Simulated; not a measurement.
# Si3N4 (Nierite): the cost of one run

Program: an electronic-structure code. Level of theory: DFT PBE, scalar-relativistic, plane waves, PAW. These are calculated values, not measurements.

2 further runs of the same task are left out: 2 set aside as unsound or not needed.

## 1. The starting structure

It takes space group P31c (No. 159, trigonal). The conventional cell has a = 7.812 Å, b = 7.812 Å, c = 5.662 Å, α = 90.00°, β = 90.00°, γ = 120.00°. Around Si (site symmetry 1) lie 4 N at 1.74 to 1.76 Å. Around Si (site symmetry 1) lie 4 N at 1.73 to 1.75 Å. N (site symmetry 3) has 3 Si at 1.74 Å in its first shell of neighbours. N (site symmetry 1) has 3 Si at 1.75 to 1.76 Å in its first shell of neighbours. N (site symmetry 1) has 3 Si at 1.73 to 1.75 Å in its first shell of neighbours.

Coordinates:

```cif
data_structure
_symmetry_space_group_name_H-M 'P31c'
_symmetry_Int_Tables_number 159
_cell_length_a 7.8120
_cell_length_b 7.8120
_cell_length_c 5.6624
_cell_angle_alpha 90.000
_cell_angle_beta 90.000
_cell_angle_gamma 120.000
_cell_volume 299.26
loop_
_atom_site_label
_atom_site_type_symbol
_atom_site_symmetry_multiplicity
_atom_site_Wyckoff_symbol
_atom_site_fract_x
_atom_site_fract_y
_atom_site_fract_z
_atom_site_occupancy
Si1 Si 6 c 0.51214 0.08245 0.19329 1
Si2 Si 6 c 0.16728 0.25346 0.98504 1
N1 N 2 a 0.00000 0.00000 0.98570 1
N2 N 2 b 0.33333 0.66667 0.63754 1
N3 N 6 c 0.34455 0.95450 0.96605 1
N4 N 6 c 0.31883 0.31456 0.23114 1
```

It is the result of an earlier relaxation at this level (volume 10.69 Å³/atom; gap on the mesh: 4.66 eV).

## 2. Tight relaxation for the response runs

Response runs need a geometry at rest under their own mesh and occupations; hence this stricter relaxation.

File input.yaml:

```yaml
crystal:
  lattice:
    - [7.8119639562, 0.0, 0.0]
    - [-3.9059819781, 6.7653592395, 0.0]
    - [0.0, 0.0, 5.6624373612]
  atoms:
    - { symbol: Si, position: [0.5121445398, 0.0824507803, 0.1932857368] }
    - { symbol: Si, position: [0.9175492197, 0.4296937595, 0.1932857368] }
    - { symbol: Si, position: [0.5703062405, 0.4878554602, 0.1932857368] }
    - { symbol: Si, position: [0.0824507803, 0.5121445398, 0.6932857368] }
    - { symbol: Si, position: [0.4296937595, 0.9175492197, 0.6932857368] }
    - { symbol: Si, position: [0.4878554602, 0.5703062405, 0.6932857368] }
    - { symbol: Si, position: [0.1672752413, 0.2534605876, 0.9850419933] }
    - { symbol: Si, position: [0.7465394124, 0.9138146537, 0.9850419933] }
    - { symbol: Si, position: [0.0861853463, 0.8327247587, 0.9850419933] }
    - { symbol: Si, position: [0.2534605876, 0.1672752413, 0.4850419933] }
    - { symbol: Si, position: [0.9138146537, 0.7465394124, 0.4850419933] }
    - { symbol: Si, position: [0.8327247587, 0.0861853463, 0.4850419933] }
    - { symbol: "N", position: [0.0, 0.0, 0.9856970735] }
    - { symbol: "N", position: [0.0, 0.0, 0.4856970735] }
    - { symbol: "N", position: [0.3333333333, 0.6666666667, 0.6375377196] }
    - { symbol: "N", position: [0.6666666667, 0.3333333333, 0.1375377196] }
    - { symbol: "N", position: [0.344553254, 0.9545008619, 0.9660512345] }
    - { symbol: "N", position: [0.0454991381, 0.3900523921, 0.9660512345] }
    - { symbol: "N", position: [0.6099476079, 0.655446746, 0.9660512345] }
    - { symbol: "N", position: [0.9545008619, 0.344553254, 0.4660512345] }
    - { symbol: "N", position: [0.3900523921, 0.0454991381, 0.4660512345] }
    - { symbol: "N", position: [0.655446746, 0.6099476079, 0.4660512345] }
    - { symbol: "N", position: [0.3188258435, 0.3145552913, 0.231142771] }
    - { symbol: "N", position: [0.6854447087, 1.0042705523, 0.231142771] }
    - { symbol: "N", position: [-0.0042705523, 0.6811741565, 0.231142771] }
    - { symbol: "N", position: [0.3145552913, 0.3188258435, 0.731142771] }
    - { symbol: "N", position: [1.0042705523, 0.6854447087, 0.731142771] }
    - { symbol: "N", position: [0.6811741565, -0.0042705523, 0.731142771] }
basis:
  ecutwfc: 420
kpoints:
  mp_grid: { grid: [6, 6, 4] }
hamiltonian:
  xc: pbe
scf:
  occupations: { method: fixed }
output:
  forces: true
  stress: true
  eigenvalues: true
relax:
  adjacent_minimum: "off"
  f_tol: 0.001
  max_steps: 60
  cell: { stress_tol: 0.01 }
```

The run is started by

```
dft run input.yaml --threads 8 --pin off --max-ram 22528MiB --backend cpu --events-out ev --progress --plain --runs-dir out
```

Q: Estimate wall time and peak memory on 8 threads of AMD EPYC 9R45 (Zen 5), shared host.

About 19 s, with a peak of 1.6 GiB.
